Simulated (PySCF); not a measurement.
# Cl3Sn: levels of theory, part 3 of 4

Aim: for Cl3Sn, compare levels of theory; the runs are relaxation and vibrations and intensities.

PySCF 2.14.0; relaxation, b3lyp, def2-tzvpd, and further levels as typed in the inputs. Earlier steps stand in the parts before.

## Step 4: Relaxation: relaxation, pbe0, def2-tzvpd

run.py reads:

```python
from pyscf import gto, dft
from pyscf.geomopt.geometric_solver import optimize
mol = gto.M(atom="mol.xyz", basis="def2-tzvpd", charge=-1, verbose=4)
mol.set(ecp='def2-tzvpd').build()
mf = dft.RKS(mol, xc="pbe0").density_fit().run(conv_tol=1e-9)
m = optimize(mf, maxsteps=60)
print("optimised structure (A):")
for k in range(m.natm): print(m.atom_symbol(k), *(f"{x:.8f}" for x in m.atom_coords(unit="A")[k]))
```

The run is started by

```console
$ python run.py
```

Standard output:

```text
[INPUT] num. atoms = 4
[INPUT] num. electrons = 102
[INPUT] charge = -1
[INPUT] spin (= nelec alpha-beta = 2S) = 0
[INPUT] symmetry False subgroup None
[INPUT] Mole.unit = angstrom
[INPUT] Symbol           X                Y                Z      unit          X                Y                Z       unit  Magmom
[INPUT]  1 Sn     0.000000000000   0.000000000000   0.000000000000 AA    0.000000000000   0.000000000000   0.000000000000 Bohr   0.0
[INPUT]  2 Cl     2.100000000000   0.000000000000   1.400000000000 AA    3.968424861587   0.000000000000   2.645616574391 Bohr   0.0
[INPUT]  3 Cl    -1.050000000000   1.820000000000   1.400000000000 AA   -1.984212430793   3.439301546708   2.645616574391 Bohr   0.0
[INPUT]  4 Cl    -1.050000000000  -1.820000000000   1.400000000000 AA   -1.984212430793  -3.439301546708   2.645616574391 Bohr   0.0

nuclear repulsion = 660.605168775622
number of shells = 66
number of NR pGTOs = 313
number of NR cGTOs = 194
basis = def2-tzvpd
ecp = {}

WARN: ECP not specified. The basis set def2-tzvpd include an ECP. Recommended ECP: def2-TZVPD.

******** <class 'pyscf.df.df_jk.DFRKS'> ********
method = DFRKS
initial guess = minao
damping factor = 0
level_shift factor = 0
DIIS = <class 'pyscf.scf.diis.CDIIS'>
diis_start_cycle = 1
diis_space = 8
diis_damp = 0
SCF conv_tol = 1e-09
SCF conv_tol_grad = None
SCF max_cycles = 50
direct_scf = False
XC library pyscf.dft.libxc version 7.0.0
    S. Lehtola, C. Steigemann, M. J.T. Oliveira, and M. A.L. Marques.,  SoftwareX 7, 1–5 (2018)
XC functionals = pbe0
    C. Adamo and V. Barone.,  J. Chem. Phys. 110, 6158 (1999)
    M. Ernzerhof and G. E. Scuseria.,  J. Chem. Phys. 110, 5029 (1999)
radial grids:
    Treutler-Ahlrichs [JCP 102, 346 (1995); DOI:10.1063/1.469408] (M4) radial grids

becke partition: Becke, JCP 88, 2547 (1988); DOI:10.1063/1.454033
pruning grids: <function nwchem_prune at 0x716726785b20>
grids dens level: 3
symmetrized grids: False
atomic radii adjust function: <function treutler_atomic_radii_adjust at 0x716726786840>
small_rho_cutoff = 0
Set gradient conv threshold to 3.16228e-05
Initial guess from minao.
tot grids = 78600
******** <class 'pyscf.df.df.DF'> ********
auxbasis = def2-tzvp-jkfit
init E= -1557.67671451385
  HOMO = -0.606685428935741  LUMO = -0.502391237348654  gap/eV = 2.83799
cycle= 1 E= -1593.11411568227  delta_E= -35.4  |g|= 2.81  |ddm|=   31
  HOMO = 0.130522200586115  LUMO = 0.141063886013403  gap/eV = 0.28685
cycle= 2 E= -1581.71207156231  delta_E= 11.4  |g|= 8.22  |ddm|= 30.4
  HOMO = -0.103079276675323  LUMO = 0.1029812730705  gap/eV = 5.60719
cycle= 3 E= -1594.64127557213  delta_E= -12.9  |g|= 0.783  |ddm|= 29.4
  HOMO = -0.0749788663589752  LUMO = 0.126308929673913  gap/eV = 5.47732
cycle= 4 E= -1594.74938666208  delta_E= -0.108  |g|= 0.273  |ddm|= 0.802
  HOMO = -0.106149161705322  LUMO = 0.111324220556912  gap/eV = 5.91775
cycle= 5 E= -1594.76179128598  delta_E= -0.0124  |g|= 0.058  |ddm|= 0.285
  HOMO = -0.11571366387556  LUMO = 0.102801009700115  gap/eV = 5.94609
cycle= 6 E= -1594.7627489623  delta_E= -0.000958  |g|= 0.015  |ddm|= 0.111
  HOMO = -0.113751699867705  LUMO = 0.105063422418347  gap/eV = 5.95426
cycle= 7 E= -1594.76282522644  delta_E= -7.63e-05  |g|= 0.00439  |ddm|= 0.0202
  HOMO = -0.113496461090601  LUMO = 0.105204200016483  gap/eV = 5.95115
cycle= 8 E= -1594.7628292232  delta_E= -4e-06  |g|= 0.00108  |ddm|= 0.00483
  HOMO = -0.113511689042757  LUMO = 0.105220964015882  gap/eV = 5.95202
cycle= 9 E= -1594.76282948128  delta_E= -2.58e-07  |g|= 0.000248  |ddm|= 0.000933
  HOMO = -0.11347989470959  LUMO = 0.105244028238692  gap/eV = 5.95178
cycle= 10 E= -1594.7628294966  delta_E= -1.53e-08  |g|= 6.07e-05  |ddm|= 0.000351
  HOMO = -0.113483013258876  LUMO = 0.105242978591795  gap/eV = 5.95184
cycle= 11 E= -1594.76282949742  delta_E= -8.18e-10  |g|= 1.32e-05  |ddm|= 7.25e-05
  HOMO = -0.113482325497497  LUMO = 0.105244801056892  gap/eV = 5.95187
Extra cycle  E= -1594.7628294974  delta_E= 1.59e-11  |g|= 1.53e-05  |ddm|= 2.39e-05
converged SCF energy = -1594.7628294974
Create scanner for <class 'pyscf.df.grad.rks.Gradients'>
Create scanner for <class 'pyscf.df.df_jk.DFRKS'>

Geometry optimization cycle 1
Cartesian coordinates (Angstrom)
 Atom        New coordinates             dX        dY        dZ
  Sn   0.000000   0.000000   0.000000    0.000000  0.000000  0.000000
  Cl   2.100000   0.000000   1.400000    0.000000  0.000000 -0.000000
  Cl  -1.050000   1.820000   1.400000    0.000000  0.000000 -0.000000
  Cl  -1.050000  -1.820000   1.400000    0.000000  0.000000 -0.000000

WARN: Mole.unit (angstrom) is changed to Bohr

New geometry
   1 Sn     0.000000000000   0.000000000000   0.000000000000 AA    0.000000000000   0.000000000000   0.000000000000 Bohr
   2 Cl     2.100000000000   0.000000000000   1.400000000000 AA    3.968424861587   0.000000000000   2.645616574391 Bohr
   3 Cl    -1.050000000000   1.820000000000   1.400000000000 AA   -1.984212430793   3.439301546708   2.645616574391 Bohr
   4 Cl    -1.050000000000  -1.820000000000   1.400000000000 AA   -1.984212430793  -3.439301546708   2.645616574391 Bohr

******** <class 'pyscf.scf.hf.DFRKS_Scanner'> ********
method = DFRKS_Scanner
initial guess = minao
damping factor = 0
level_shift factor = 0
DIIS = <class 'pyscf.scf.diis.CDIIS'>
diis_start_cycle = 1
diis_space = 8
diis_damp = 0
SCF conv_tol = 1e-09
SCF conv_tol_grad = None
SCF max_cycles = 50
direct_scf = False
XC library pyscf.dft.libxc version 7.0.0
    S. Lehtola, C. Steigemann, M. J.T. Oliveira, and M. A.L. Marques.,  SoftwareX 7, 1–5 (2018)
XC functionals = pbe0
    C. Adamo and V. Barone.,  J. Chem. Phys. 110, 6158 (1999)
    M. Ernzerhof and G. E. Scuseria.,  J. Chem. Phys. 110, 5029 (1999)
radial grids:
    Treutler-Ahlrichs [JCP 102, 346 (1995); DOI:10.1063/1.469408] (M4) radial grids

becke partition: Becke, JCP 88, 2547 (1988); DOI:10.1063/1.454033
pruning grids: <function nwchem_prune at 0x716726785b20>
grids dens level: 3
symmetrized grids: False
atomic radii adjust function: <function treutler_atomic_radii_adjust at 0x716726786840>
small_rho_cutoff = 0
Set gradient conv threshold to 3.16228e-05
tot grids = 78600
******** <class 'pyscf.df.df.DF'> ********
auxbasis = def2-tzvp-jkfit
init E= -1594.7628294974
  HOMO = -0.113483361864688  LUMO = 0.105242878484305  gap/eV = 5.95184
cycle= 1 E= -1594.76282949735  delta_E= 4.89e-11  |g|= 2.01e-05  |ddm|= 3.12e-05
  HOMO = -0.11348196660584  LUMO = 0.105245521312151  gap/eV = 5.95188
Extra cycle  E= -1594.76282949724  delta_E= 1.08e-10  |g|= 2.79e-05  |ddm|= 4.4e-05
converged SCF energy = -1594.76282949724

******** <class 'pyscf.grad.rhf.Gradients_Scanner'> for <class 'pyscf.scf.hf.DFRKS_Scanner'> ********
unit = Eh/Bohr
grid_response = False
--------------- DFRKS_Scanner gradients ---------------
         x                y                z
0 Sn     0.0000562051    -0.0000000000    -0.0247582322
1 Cl     0.0046788473    -0.0000000000     0.0082258515
2 Cl    -0.0023616792     0.0041590907     0.0082312896
3 Cl    -0.0023616792    -0.0041590907     0.0082312896
----------------------------------------------
cycle 1: E = -1594.7628295  dE = -1594.76  norm(grad) = 0.0297286

Geometry optimization cycle 2
Cartesian coordinates (Angstrom)
 Atom        New coordinates             dX        dY        dZ
  Sn  -0.000187   0.000000   0.089072   -0.000187  0.000000  0.089072
  Cl   2.114711   0.000000   1.370860    0.014711  0.000000 -0.029140
  Cl  -1.057510   1.831509   1.371511   -0.007510  0.011509 -0.028489
  Cl  -1.057510  -1.831509   1.371511   -0.007510 -0.011509 -0.028489
New geometry
   1 Sn    -0.000186608218   0.000000000001   0.089072406720 AA   -0.000352638425   0.000000000001   0.168322453957 Bohr
   2 Cl     2.114710746078   0.000000000000   1.370859919398 AA    3.996224142761   0.000000000000   2.590549802805 Bohr
   3 Cl    -1.057509597142   1.831509442339   1.371511330997 AA   -1.998403512698   3.461051240575   2.591780792322 Bohr
   4 Cl    -1.057509597143  -1.831509442338   1.371511330995 AA   -1.998403512699  -3.461051240573   2.591780792319 Bohr

******** <class 'pyscf.scf.hf.DFRKS_Scanner'> ********
method = DFRKS_Scanner
initial guess = minao
damping factor = 0
level_shift factor = 0
DIIS = <class 'pyscf.scf.diis.CDIIS'>
diis_start_cycle = 1
diis_space = 8
diis_damp = 0
SCF conv_tol = 1e-09
SCF conv_tol_grad = None
SCF max_cycles = 50
direct_scf = False
XC library pyscf.dft.libxc version 7.0.0
    S. Lehtola, C. Steigemann, M. J.T. Oliveira, and M. A.L. Marques.,  SoftwareX 7, 1–5 (2018)
XC functionals = pbe0
    C. Adamo and V. Barone.,  J. Chem. Phys. 110, 6158 (1999)
    M. Ernzerhof and G. E. Scuseria.,  J. Chem. Phys. 110, 5029 (1999)
radial grids:
    Treutler-Ahlrichs [JCP 102, 346 (1995); DOI:10.1063/1.469408] (M4) radial grids

becke partition: Becke, JCP 88, 2547 (1988); DOI:10.1063/1.454033
pruning grids: <function nwchem_prune at 0x716726785b20>
grids dens level: 3
symmetrized grids: False
atomic radii adjust function: <function treutler_atomic_radii_adjust at 0x716726786840>
small_rho_cutoff = 0
Set gradient conv threshold to 3.16228e-05
tot grids = 78600
******** <class 'pyscf.df.df.DF'> ********
auxbasis = def2-tzvp-jkfit
init E= -1594.80005594594
  HOMO = -0.094926924280253  LUMO = 0.12096228600003  gap/eV = 5.87464
cycle= 1 E= -1594.7655619343  delta_E= 0.0345  |g|= 0.0326  |ddm|= 0.154
  HOMO = -0.104434104189804  LUMO = 0.114377033898845  gap/eV = 5.95415
cycle= 2 E= -1594.76555130681  delta_E= 1.06e-05  |g|= 0.0382  |ddm|= 0.0806
  HOMO = -0.102958694902794  LUMO = 0.115274755585914  gap/eV = 5.93843
cycle= 3 E= -1594.76585810593  delta_E= -0.000307  |g|= 0.00274  |ddm|= 0.0369
  HOMO = -0.102932353089054  LUMO = 0.115340964328045  gap/eV = 5.93952
cycle= 4 E= -1594.76585950946  delta_E= -1.4e-06  |g|= 0.000993  |ddm|= 0.00249
  HOMO = -0.102903967515217  LUMO = 0.115356568815106  gap/eV = 5.93917
cycle= 5 E= -1594.76585978288  delta_E= -2.73e-07  |g|= 0.000293  |ddm|= 0.00129
  HOMO = -0.102895322862498  LUMO = 0.115363128417252  gap/eV = 5.93911
cycle= 6 E= -1594.76585980071  delta_E= -1.78e-08  |g|= 7.09e-05  |ddm|= 0.000278
  HOMO = -0.102897639528311  LUMO = 0.115363955820345  gap/eV = 5.93920
cycle= 7 E= -1594.76585980189  delta_E= -1.18e-09  |g|= 2.54e-05  |ddm|= 9e-05
  HOMO = -0.102899921842532  LUMO = 0.115361975691251  gap/eV = 5.93921
cycle= 8 E= -1594.76585980208  delta_E= -1.92e-10  |g|= 5.46e-06  |ddm|= 3.15e-05
  HOMO = -0.102898881185362  LUMO = 0.115362727838327  gap/eV = 5.93920
Extra cycle  E= -1594.76585980208  delta_E= 4.77e-12  |g|= 6.18e-06  |ddm|= 1.28e-05
converged SCF energy = -1594.76585980208

******** <class 'pyscf.grad.rhf.Gradients_Scanner'> for <class 'pyscf.scf.hf.DFRKS_Scanner'> ********
unit = Eh/Bohr
grid_response = False
--------------- DFRKS_Scanner gradients ---------------
         x                y                z
0 Sn     0.0000347355    -0.0000000000    -0.0038649172
1 Cl    -0.0005846211     0.0000000000     0.0013582136
2 Cl     0.0003541736    -0.0004817754     0.0013088105
3 Cl     0.0003541736     0.0004817754     0.0013088105
----------------------------------------------
cycle 2: E = -1594.7658598  dE = -0.0030303  norm(grad) = 0.00461155

Geometry optimization cycle 3
Cartesian coordinates (Angstrom)
 Atom        New coordinates             dX        dY        dZ
  Sn  -0.002205   0.000000   0.120770   -0.002018 -0.000000  0.031697
  Cl   2.135841   0.000000   1.357503    0.021130  0.000000 -0.013357
  Cl  -1.071175   1.850260   1.359529   -0.013665  0.018750 -0.011983
  Cl  -1.071175  -1.850260   1.359529   -0.013665 -0.018750 -0.011983
New geometry
   1 Sn    -0.002204887385   0.000000000000   0.120769850650 AA   -0.004166633294   0.000000000001   0.228221941833 Bohr
   2 Cl     2.135841150382   0.000000000001   1.357502857914 AA    4.036154819799   0.000000000002   2.565308614773 Bohr
   3 Cl    -1.071174946405   1.850259738082   1.359528526289 AA   -2.024227280201   3.496484164284   2.569136573219 Bohr
   4 Cl    -1.071174946399  -1.850259738087   1.359528526285 AA   -2.024227280190  -3.496484164293   2.569136573213 Bohr

******** <class 'pyscf.scf.hf.DFRKS_Scanner'> ********
method = DFRKS_Scanner
initial guess = minao
damping factor = 0
level_shift factor = 0
DIIS = <class 'pyscf.scf.diis.CDIIS'>
diis_start_cycle = 1
diis_space = 8
diis_damp = 0
SCF conv_tol = 1e-09
SCF conv_tol_grad = None
SCF max_cycles = 50
direct_scf = False
XC library pyscf.dft.libxc version 7.0.0
    S. Lehtola, C. Steigemann, M. J.T. Oliveira, and M. A.L. Marques.,  SoftwareX 7, 1–5 (2018)
XC functionals = pbe0
    C. Adamo and V. Barone.,  J. Chem. Phys. 110, 6158 (1999)
    M. Ernzerhof and G. E. Scuseria.,  J. Chem. Phys. 110, 5029 (1999)
radial grids:
    Treutler-Ahlrichs [JCP 102, 346 (1995); DOI:10.1063/1.469408] (M4) radial grids

becke partition: Becke, JCP 88, 2547 (1988); DOI:10.1063/1.454033
pruning grids: <function nwchem_prune at 0x716726785b20>
grids dens level: 3
symmetrized grids: False
atomic radii adjust function: <function treutler_atomic_radii_adjust at 0x716726786840>
small_rho_cutoff = 0
Set gradient conv threshold to 3.16228e-05
tot grids = 78600
******** <class 'pyscf.df.df.DF'> ********
auxbasis = def2-tzvp-jkfit
init E= -1594.76957565508
  HOMO = -0.0991889389658343  LUMO = 0.118000477028224  gap/eV = 5.91003
cycle= 1 E= -1594.76606070124  delta_E= 0.00351  |g|= 0.0052  |ddm|= 0.0524
  HOMO = -0.100717169168607  LUMO = 0.117010057160827  gap/eV = 5.92466
cycle= 2 E= -1594.76606580846  delta_E= -5.11e-06  |g|= 0.00509  |ddm|= 0.0107
  HOMO = -0.100628261867726  LUMO = 0.117069405987257  gap/eV = 5.92386
cycle= 3 E= -1594.7660720536  delta_E= -6.25e-06  |g|= 0.000603  |ddm|= 0.00409
  HOMO = -0.100592802653601  LUMO = 0.117110774086984  gap/eV = 5.92402
cycle= 4 E= -1594.76607209842  delta_E= -4.48e-08  |g|= 0.000453  |ddm|= 0.000925
  HOMO = -0.100619055063096  LUMO = 0.117087950882054  gap/eV = 5.92411
cycle= 5 E= -1594.76607215062  delta_E= -5.22e-08  |g|= 7.85e-05  |ddm|= 0.000598
  HOMO = -0.100611933780409  LUMO = 0.117093905700056  gap/eV = 5.92408
cycle= 6 E= -1594.76607215245  delta_E= -1.84e-09  |g|= 2.26e-05  |ddm|= 0.000102
  HOMO = -0.100612978752633  LUMO = 0.117093093505558  gap/eV = 5.92408
cycle= 7 E= -1594.76607215257  delta_E= -1.12e-10  |g|= 5.3e-06  |ddm|= 2.59e-05
  HOMO = -0.100613455946975  LUMO = 0.117092905111952  gap/eV = 5.92409
Extra cycle  E= -1594.76607215256  delta_E= 4.77e-12  |g|= 6.16e-06  |ddm|= 1.26e-05
converged SCF energy = -1594.76607215256

******** <class 'pyscf.grad.rhf.Gradients_Scanner'> for <class 'pyscf.scf.hf.DFRKS_Scanner'> ********
unit = Eh/Bohr
grid_response = False
--------------- DFRKS_Scanner gradients ---------------
         x                y                z
0 Sn     0.0000355707    -0.0000000000     0.0005438259
1 Cl    -0.0005750663    -0.0000000000    -0.0001018077
2 Cl     0.0003733704    -0.0005247733    -0.0001551791
3 Cl     0.0003733704     0.0005247733    -0.0001551791
----------------------------------------------
cycle 3: E = -1594.76607215  dE = -0.00021235  norm(grad) = 0.00123119

Geometry optimization cycle 4
Cartesian coordinates (Angstrom)
 Atom        New coordinates             dX        dY        dZ
  Sn  -0.004720   0.000000   0.122750   -0.002515  0.000000  0.001980
  Cl   2.140391   0.000000   1.354008    0.004550  0.000000 -0.003495
  Cl  -1.077120   1.855713   1.357170   -0.005946  0.005454 -0.002358
  Cl  -1.077120  -1.855713   1.357170   -0.005946 -0.005454 -0.002358
New geometry
   1 Sn    -0.004719993993   0.000000000001   0.122750325334 AA   -0.008919495957   0.000000000002   0.231964496583 Bohr
   2 Cl     2.140390908994   0.000000000003   1.354007638206 AA    4.044752617508   0.000000000005   2.558703606779 Bohr
   3 Cl    -1.077120492367   1.855713496683   1.357170415600 AA   -2.035462733729   3.506790274390   2.564680389847 Bohr
   4 Cl    -1.077120492358  -1.855713496687   1.357170415598 AA   -2.035462733713  -3.506790274398   2.564680389843 Bohr

******** <class 'pyscf.scf.hf.DFRKS_Scanner'> ********
method = DFRKS_Scanner
initial guess = minao
damping factor = 0
level_shift factor = 0
DIIS = <class 'pyscf.scf.diis.CDIIS'>
diis_start_cycle = 1
diis_space = 8
diis_damp = 0
SCF conv_tol = 1e-09
SCF conv_tol_grad = None
SCF max_cycles = 50
direct_scf = False
XC library pyscf.dft.libxc version 7.0.0
    S. Lehtola, C. Steigemann, M. J.T. Oliveira, and M. A.L. Marques.,  SoftwareX 7, 1–5 (2018)
XC functionals = pbe0
    C. Adamo and V. Barone.,  J. Chem. Phys. 110, 6158 (1999)
    M. Ernzerhof and G. E. Scuseria.,  J. Chem. Phys. 110, 5029 (1999)
radial grids:
    Treutler-Ahlrichs [JCP 102, 346 (1995); DOI:10.1063/1.469408] (M4) radial grids

becke partition: Becke, JCP 88, 2547 (1988); DOI:10.1063/1.454033
pruning grids: <function nwchem_prune at 0x716726785b20>
grids dens level: 3
symmetrized grids: False
atomic radii adjust function: <function treutler_atomic_radii_adjust at 0x716726786840>
small_rho_cutoff = 0
Set gradient conv threshold to 3.16228e-05
tot grids = 78600
******** <class 'pyscf.df.df.DF'> ********
auxbasis = def2-tzvp-jkfit
init E= -1594.76424039307
  HOMO = -0.101018131232422  LUMO = 0.116738357428439  gap/eV = 5.92546
cycle= 1 E= -1594.76608026243  delta_E= -0.00184  |g|= 0.0028  |ddm|= 0.014
  HOMO = -0.100806851141305  LUMO = 0.11689400442783  gap/eV = 5.92394
cycle= 2 E= -1594.76607974031  delta_E= 5.22e-07  |g|= 0.00333  |ddm|= 0.00537
  HOMO = -0.100876430375813  LUMO = 0.116858746162349  gap/eV = 5.92488
cycle= 3 E= -1594.76608212543  delta_E= -2.39e-06  |g|= 0.000116  |ddm|= 0.00311
  HOMO = -0.100863555488589  LUMO = 0.116867160755429  gap/eV = 5.92475
cycle= 4 E= -1594.76608212779  delta_E= -2.36e-09  |g|= 6.14e-05  |ddm|= 0.000215
  HOMO = -0.100870518550452  LUMO = 0.116862181396926  gap/eV = 5.92481
cycle= 5 E= -1594.76608212859  delta_E= -8.03e-10  |g|= 2.31e-05  |ddm|= 0.00012
  HOMO = -0.100868903632478  LUMO = 0.116864093117789  gap/eV = 5.92482
Extra cycle  E= -1594.76608212849  delta_E= 1.02e-10  |g|= 3e-05  |ddm|= 4.77e-05
converged SCF energy = -1594.76608212849

******** <class 'pyscf.grad.rhf.Gradients_Scanner'> for <class 'pyscf.scf.hf.DFRKS_Scanner'> ********
unit = Eh/Bohr
grid_response = False
--------------- DFRKS_Scanner gradients ---------------
         x                y                z
0 Sn     0.0000527459     0.0000000000     0.0001257324
1 Cl    -0.0000179768    -0.0000000000     0.0000301418
2 Cl     0.0000891407    -0.0000495441    -0.0000122620
3 Cl     0.0000891407     0.0000495441    -0.0000122620
----------------------------------------------
cycle 4: E = -1594.76608213  dE = -9.97593e-06  norm(grad) = 0.000202298

Geometry optimization cycle 5
Cartesian coordinates (Angstrom)
 Atom        New coordinates             dX        dY        dZ
  Sn  -0.007741  -0.000000   0.121451   -0.003021 -0.000000 -0.001299
  Cl   2.138934   0.000000   1.351332   -0.001457  0.000000 -0.002675
  Cl  -1.080574   1.856507   1.355644   -0.003453  0.000794 -0.001526
  Cl  -1.080574  -1.856507   1.355644   -0.003453 -0.000794 -0.001526
New geometry
   1 Sn    -0.007740635159  -0.000000000002   0.121451024895 AA   -0.014627680481  -0.000000000004   0.229509174600 Bohr
   2 Cl     2.138934402454   0.000000000003   1.351332389960 AA    4.042000219049   0.000000000007   2.553648120278 Bohr
   3 Cl    -1.080573629314   1.856507339981   1.355644010192 AA   -2.041988216830   3.508290420809   2.561795901669 Bohr
   4 Cl    -1.080573629303  -1.856507339990   1.355644010194 AA   -2.041988216809  -3.508290420827   2.561795901673 Bohr

******** <class 'pyscf.scf.hf.DFRKS_Scanner'> ********
method = DFRKS_Scanner
initial guess = minao
damping factor = 0
level_shift factor = 0
DIIS = <class 'pyscf.scf.diis.CDIIS'>
diis_start_cycle = 1
diis_space = 8
diis_damp = 0
SCF conv_tol = 1e-09
SCF conv_tol_grad = None
SCF max_cycles = 50
direct_scf = False
XC library pyscf.dft.libxc version 7.0.0
    S. Lehtola, C. Steigemann, M. J.T. Oliveira, and M. A.L. Marques.,  SoftwareX 7, 1–5 (2018)
XC functionals = pbe0
    C. Adamo and V. Barone.,  J. Chem. Phys. 110, 6158 (1999)
    M. Ernzerhof and G. E. Scuseria.,  J. Chem. Phys. 110, 5029 (1999)
radial grids:
    Treutler-Ahlrichs [JCP 102, 346 (1995); DOI:10.1063/1.469408] (M4) radial grids

becke partition: Becke, JCP 88, 2547 (1988); DOI:10.1063/1.454033
pruning grids: <function nwchem_prune at 0x716726785b20>
grids dens level: 3
symmetrized grids: False
atomic radii adjust function: <function treutler_atomic_radii_adjust at 0x716726786840>
small_rho_cutoff = 0
Set gradient conv threshold to 3.16228e-05
tot grids = 78600
******** <class 'pyscf.df.df.DF'> ********
auxbasis = def2-tzvp-jkfit
init E= -1594.76570828663
  HOMO = -0.100974224153772  LUMO = 0.116770916743552  gap/eV = 5.92515
cycle= 1 E= -1594.76608204153  delta_E= -0.000374  |g|= 0.000544  |ddm|= 0.00254
  HOMO = -0.100919397425397  LUMO = 0.116811317522715  gap/eV = 5.92475
cycle= 2 E= -1594.76608202032  delta_E= 2.12e-08  |g|= 0.00065  |ddm|= 0.00108
  HOMO = -0.100935746672869  LUMO = 0.116801770256544  gap/eV = 5.92494
cycle= 3 E= -1594.76608211093  delta_E= -9.06e-08  |g|= 2.52e-05  |ddm|= 0.000616
  HOMO = -0.100933381464373  LUMO = 0.116803387578117  gap/eV = 5.92492
cycle= 4 E= -1594.76608211102  delta_E= -9.19e-11  |g|= 1.41e-05  |ddm|= 4.61e-05
  HOMO = -0.100935472460334  LUMO = 0.116801747311138  gap/eV = 5.92493
Extra cycle  E= -1594.766082111  delta_E= 2.75e-11  |g|= 1.81e-05  |ddm|= 4.09e-05
converged SCF energy = -1594.766082111

******** <class 'pyscf.grad.rhf.Gradients_Scanner'> for <class 'pyscf.scf.hf.DFRKS_Scanner'> ********
unit = Eh/Bohr
grid_response = False
--------------- DFRKS_Scanner gradients ---------------
         x                y                z
0 Sn     0.0000604035     0.0000000000     0.0000184289
1 Cl     0.0000898372    -0.0000000000     0.0000626411
2 Cl     0.0000322238     0.0000379595     0.0000249726
3 Cl     0.0000322238    -0.0000379595     0.0000249726
----------------------------------------------
cycle 5: E = -1594.76608211  dE = 1.7498e-08  norm(grad) = 0.000148959
optimised structure (A):
Sn -0.00774064 -0.00000000 0.12145102
Cl 2.13893440 0.00000000 1.35133239
Cl -1.08057363 1.85650734 1.35564401
Cl -1.08057363 -1.85650734 1.35564401
```

Run time: 29 s. Hardware: 4 threads of Intel Xeon 6975P-C (Granite Rapids), shared host.

[end of part 3 of 4]
